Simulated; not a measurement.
# C₂H₄B₂: single points with varied inputs, part 2 of 2

Gaussian basis; the settings change from run to run. The steps go on from the part before.

## (7) PBE-QIDH/cc-pVTZ

This run has coordinates scaled by 0.96.

The input, in.yaml:

```yaml
crystal:
  periodic: [false, false, false]
  atoms:
    - {symbol: B, position_ang: [-0.628741, 1.387818, -0.537929]}
    - {symbol: B, position_ang: [-0.013278, 0.046056, -0.026962]}
    - {symbol: C, position_ang: [0.740010, -0.746181, 0.890414]}
    - {symbol: C, position_ang: [0.240160, -1.356011, -0.108345]}
    - {symbol: H, position_ang: [-1.680031, 1.730095, -0.220657]}
    - {symbol: H, position_ang: [-0.053722, 2.083908, -1.250557]}
    - {symbol: H, position_ang: [1.312881, -0.903719, 1.740905]}
    - {symbol: H, position_ang: [0.171137, -2.296686, -0.540436]}
basis:
  gaussian: {orbitals: cc-pVTZ}
hamiltonian: {xc: {name: PBE-QIDH}}
```

The run is started by

```sh
> dft run in.yaml --threads 2 --pin off --events-out ev --progress --plain --max-ram 4352MiB
```

Standard output (excerpt; [...] marks lines left out):

```text
Functional definition: PBE-QIDH
  name "PBE-QIDH"
  cite "Brémond, Sancho-García, Pérez-Jiménez & Adamo, J. Chem. Phys. 141, 031101 (2014) doi:10.1063/1.4890314"
  cite "Perdew, Burke & Ernzerhof, Phys. Rev. Lett. 77, 3865 (1996) doi:10.1103/PhysRevLett.77.3865"
[...]
996 factors; integrals over basis functions are off by at most 8.9e-4 eV
[...]
mean field -3479.47435733 eV, -127.8683241593 hartree, gradient 3.1e-6 eV, S^2 0.000000; 0 other end points of the search recorded, 0 dependent functions left out
4 core orbitals not correlated: weight in the atoms' cores, before any rotation towards them, 1.000 or more for the frozen orbitals, at most 0.000 for the correlated occupied ones
reference -3479.47436855 eV, -127.8683245717 hartree; 9, 9 occupied and 163, 163 virtual orbitals, 996 factors
second order -15.10136612 eV of doubles, -0.00000000 eV of singles
Total energy: -3484.50815725 eV, -128.0533128946 hartree
```

Run time: 3 s. Hardware: 2 threads of Arm Neoverse V2, shared host; peak memory 0.29 GiB.

## (8) PBE-QIDH/STO-3G

Options: unrestricted orbitals, density fitting with cc-pVTZ-jkfit.

The input, in.yaml:

```yaml
crystal:
  periodic: [false, false, false]
  atoms:
    - {symbol: B, position_ang: [-0.654939, 1.445643, -0.560343]}
    - {symbol: B, position_ang: [-0.013831, 0.047975, -0.028086]}
    - {symbol: C, position_ang: [0.770844, -0.777271, 0.927515]}
    - {symbol: C, position_ang: [0.250166, -1.412512, -0.112859]}
    - {symbol: H, position_ang: [-1.750032, 1.802182, -0.229851]}
    - {symbol: H, position_ang: [-0.055961, 2.170737, -1.302663]}
    - {symbol: H, position_ang: [1.367584, -0.941374, 1.813442]}
    - {symbol: H, position_ang: [0.178267, -2.392381, -0.562954]}
basis:
  gaussian: {orbitals: STO-3G, fitting: {mean_field: cc-pVTZ-jkfit}}
magnetization: {spin_polarized: true, initial_magnetization: 0}
hamiltonian: {xc: {name: PBE-QIDH}}
```

Launched as before.

Standard output (excerpt; [...] marks lines left out):

```text
Functional definition: PBE-QIDH
  name "PBE-QIDH"
  cite "Brémond, Sancho-García, Pérez-Jiménez & Adamo, J. Chem. Phys. 141, 031101 (2014) doi:10.1063/1.4890314"
  cite "Perdew, Burke & Ernzerhof, Phys. Rev. Lett. 77, 3865 (1996) doi:10.1103/PhysRevLett.77.3865"
[...]
436 factors; integrals over basis functions are off by at most 8.0e-4 eV
[...]
mean field -3436.31054059 eV, -126.2820831516 hartree, gradient 9.0e-6 eV, S^2 0.000000; 0 other end points of the search recorded, 0 dependent functions left out
4 core orbitals not correlated: weight in the atoms' cores, before any rotation towards them, 1.000 or more for the frozen orbitals, at most 0.000 for the correlated occupied ones
reference -3436.31054713 eV, -126.2820833921 hartree; 9, 9 occupied and 11, 11 virtual orbitals, 436 factors
second order -5.97372200 eV of doubles, -0.00000000 eV of singles
Total energy: -3438.30178780 eV, -126.3552601369 hartree
```

Run time: 0.6 s. Hardware: 2 threads of Arm Neoverse V2, shared host.

⟨S²⟩ 0.000.

## (9) HSE06/aug-pcseg-2

Set apart from the defaults: unrestricted orbitals, atoms shaken by 0.08 Å, density fitting with cc-pVTZ-jkfit, D3(BJ) with three-body dispersion.

The input, in.yaml:

```yaml
crystal:
  periodic: [false, false, false]
  atoms:
    - {symbol: B, position_ang: [-0.716662, 1.410263, -0.372888]}
    - {symbol: B, position_ang: [-0.107374, -0.023396, 0.016222]}
    - {symbol: C, position_ang: [0.711004, -0.804066, 0.886698]}
    - {symbol: C, position_ang: [0.239154, -1.394913, -0.139824]}
    - {symbol: H, position_ang: [-1.654823, 1.673242, -0.287022]}
    - {symbol: H, position_ang: [-0.092306, 2.121715, -1.255508]}
    - {symbol: H, position_ang: [1.429678, -0.883001, 1.738359]}
    - {symbol: H, position_ang: [0.205064, -2.467911, -0.574427]}
basis:
  gaussian: {orbitals: aug-pcseg-2, fitting: {mean_field: cc-pVTZ-jkfit}}
magnetization: {spin_polarized: true, initial_magnetization: 0}
hamiltonian: {xc: {name: HSE06}, dispersion: d3bjatm}
output: {forces: true}
```

Launched as before.

Standard output (excerpt; [...] marks lines left out):

```text
Functional definition: HSE06
  name "HSE06"
  cite "Heyd, Scuseria & Ernzerhof, J. Chem. Phys. 118, 8207 (2003) doi:10.1063/1.1564060"
  cite "Krukau, Vydrov, Izmaylov & Scuseria, J. Chem. Phys. 125, 224106 (2006) doi:10.1063/1.2404663"
  cite "Heyd & Scuseria, J. Chem. Phys. 120, 7274 (2004) doi:10.1063/1.1668634"
  cite "Ernzerhof & Perdew, J. Chem. Phys. 109, 3313 (1998) doi:10.1063/1.476928"
  cite "Perdew, Burke & Ernzerhof, Phys. Rev. Lett. 77, 3865 (1996) doi:10.1103/PhysRevLett.77.3865"
  parent pbe
[...]
  # The whole range is PBE's own exchange, as in plane waves. The composition of these papers is wPBEh.
[...]
436 factors; integrals over basis functions are off by at most 7.9e-1 eV
436 factors; integrals over basis functions are off by at most 3.2e-5 eV
[...]
mean field -3483.99858284 eV, -128.0345863803 hartree, gradient 2.6e-5 eV, S^2 0.000000; 0 other end points of the search recorded, 0 dependent functions left out
[...]
reference -3483.99863905 eV, -128.0345884461 hartree; 13, 13 occupied and 263, 263 virtual orbitals, 436 factors
Total energy: -3484.08102582 eV, -128.0376161040 hartree
Atom 0 at    -0.716662     1.410263    -0.372888 Å, force     8.563866    -1.854474    -3.453442 eV/Å
Atom 1 at    -0.107374    -0.023396     0.016222 Å, force    -1.122993     2.973508    -0.485563 eV/Å
Atom 2 at     0.711004    -0.804066     0.886698 Å, force     3.429465     0.614291     4.296866 eV/Å
Atom 3 at     0.239154    -1.394913    -0.139824 Å, force    -0.947407    -5.684320    -2.974206 eV/Å
Atom 4 at    -1.654823     1.673242    -0.287022 Å, force    -8.586697     2.715016     1.467375 eV/Å
Atom 5 at    -0.092306     2.121715    -1.255508 Å, force    -0.469705    -0.754922     1.438345 eV/Å
Atom 6 at     1.429678    -0.883001     1.738359 Å, force    -0.968883    -0.135417    -0.798222 eV/Å
Atom 7 at     0.205064    -2.467911    -0.574427 Å, force     0.102355     2.126318     0.508846 eV/Å
Dipole moment:     0.135029    -0.273424     0.193335 e Å
```

Run time: 9.5 s. Hardware: 2 threads of Arm Neoverse V2, shared host; peak memory 0.6 GiB.

Largest force 9.418 eV/Å, dipole 1.73 D, ⟨S²⟩ 0.000.

## (10) PBE0/cc-pVTZ-DK

Set apart from the defaults: density fitting with def2-universal-jkfit, the search for lower states set to light.

The input, in.yaml:

```yaml
crystal:
  periodic: [false, false, false]
  atoms:
    - {symbol: B, position_ang: [-0.654939, 1.445643, -0.560343]}
    - {symbol: B, position_ang: [-0.013831, 0.047975, -0.028086]}
    - {symbol: C, position_ang: [0.770844, -0.777271, 0.927515]}
    - {symbol: C, position_ang: [0.250166, -1.412512, -0.112859]}
    - {symbol: H, position_ang: [-1.750032, 1.802182, -0.229851]}
    - {symbol: H, position_ang: [-0.055961, 2.170737, -1.302663]}
    - {symbol: H, position_ang: [1.367584, -0.941374, 1.813442]}
    - {symbol: H, position_ang: [0.178267, -2.392381, -0.562954]}
basis:
  gaussian: {orbitals: cc-pVTZ-DK, fitting: {mean_field: def2-universal-jkfit}}
hamiltonian: {xc: {name: PBE0}}
scf: {lower_state_search: light}
output: {forces: true}
```

The command is unchanged.

Standard output (excerpt; [...] marks lines left out):

```text
Functional definition: PBE0
  name "PBE0"
  cite "Adamo & Barone, J. Chem. Phys. 110, 6158 (1999) doi:10.1063/1.478522"
  cite "Perdew, Burke & Ernzerhof, Phys. Rev. Lett. 77, 3865 (1996) doi:10.1103/PhysRevLett.77.3865"
  parent pbe
[...]
372 factors; integrals over basis functions are off by at most 9.8e-1 eV
[...]
mean field -3486.75409821 eV, -128.1358497025 hartree, gradient 3.6e-5 eV, S^2 0.000000; 0 other end points of the search recorded, 0 dependent functions left out
[...]
reference -3486.75412609 eV, -128.1358507269 hartree; 13, 13 occupied and 163, 163 virtual orbitals, 372 factors
Total energy: -3486.75412609 eV, -128.1358507269 hartree
Relativity: scalar
Atom 0 at    -0.654939     1.445643    -0.560343 Å, force    -0.006589     0.014319    -0.005480 eV/Å
Atom 1 at    -0.013831     0.047975    -0.028086 Å, force    -0.012749     0.027952    -0.010549 eV/Å
Atom 2 at     0.770844    -0.777271     0.927515 Å, force     0.026247    -0.011061     0.037655 eV/Å
Atom 3 at     0.250166    -1.412512    -0.112859 Å, force    -0.000956    -0.044111    -0.016682 eV/Å
Atom 4 at    -1.750032     1.802182    -0.229851 Å, force     0.018254    -0.003532    -0.007000 eV/Å
Atom 5 at    -0.055961     2.170737    -1.302663 Å, force    -0.012014    -0.010162     0.012173 eV/Å
Atom 6 at     1.367584    -0.941374     1.813442 Å, force    -0.015020     0.002387    -0.022893 eV/Å
Atom 7 at     0.178267    -2.392381    -0.562954 Å, force     0.002828     0.024208     0.012776 eV/Å
Dipole moment:     0.137977    -0.300752     0.114570 e Å
```

Run time: 1.6 s. Hardware: 2 threads of Arm Neoverse V2, shared host.

Largest force 0.047 eV/Å, dipole 1.68 D.

## (11) All runs side by side

```csv
level,charge,multiplicity,geometry,functions,energy (eV),time
r2SCANh/def2-mTZVPP,0,1,shaken,96,-3477.995,4.7 s
revPBE0/pcseg-2,0,1,shaken,176,-3490.206,2.2 s
PBE/cc-pVTZ,0,1,relaxed,176,-3485.049,1.7 s
PBEsol/STO-3G,0,1,shaken,24,-3421.871,0.45 s
B2GP-PLYP/aug-cc-pVTZ,0,3,relaxed,276,-3481.361,65 s
PBE-QIDH/cc-pVTZ,0,1,scaled,176,-3484.508,3 s
PBE-QIDH/STO-3G,0,1,relaxed,24,-3438.302,0.6 s
HSE06/aug-pcseg-2,0,1,shaken,276,-3484.081,9.5 s
PBE0/cc-pVTZ-DK,0,1,relaxed,176,-3486.754,1.6 s
```

## (12) What came out

The summary covers parts 1 to 2.

```
                                         quantity                        value
                                             runs                            9
                                         quickest        PBEsol/STO-3G, 0.45 s
                                          slowest  B2GP-PLYP/aug-cc-pVTZ, 65 s
spread of total energies, same state and geometry                      48.5 eV
                  dipole, same state and geometry               1.68 to 1.87 D
```

In words: Run time spans a factor of 143, from PBEsol/STO-3G to B2GP-PLYP/aug-cc-pVTZ. The jobs differ in tasks and options as well as level. The totals spread over 48 eV; they can't be compared across methods or bases. At the PBE0-D4/def2-TZVP geometry and in the same state, runs without warnings or point charges leave forces up to 0.79 eV/Å (PBE/cc-pVTZ), against 17.9 eV/Å where the atoms were moved.
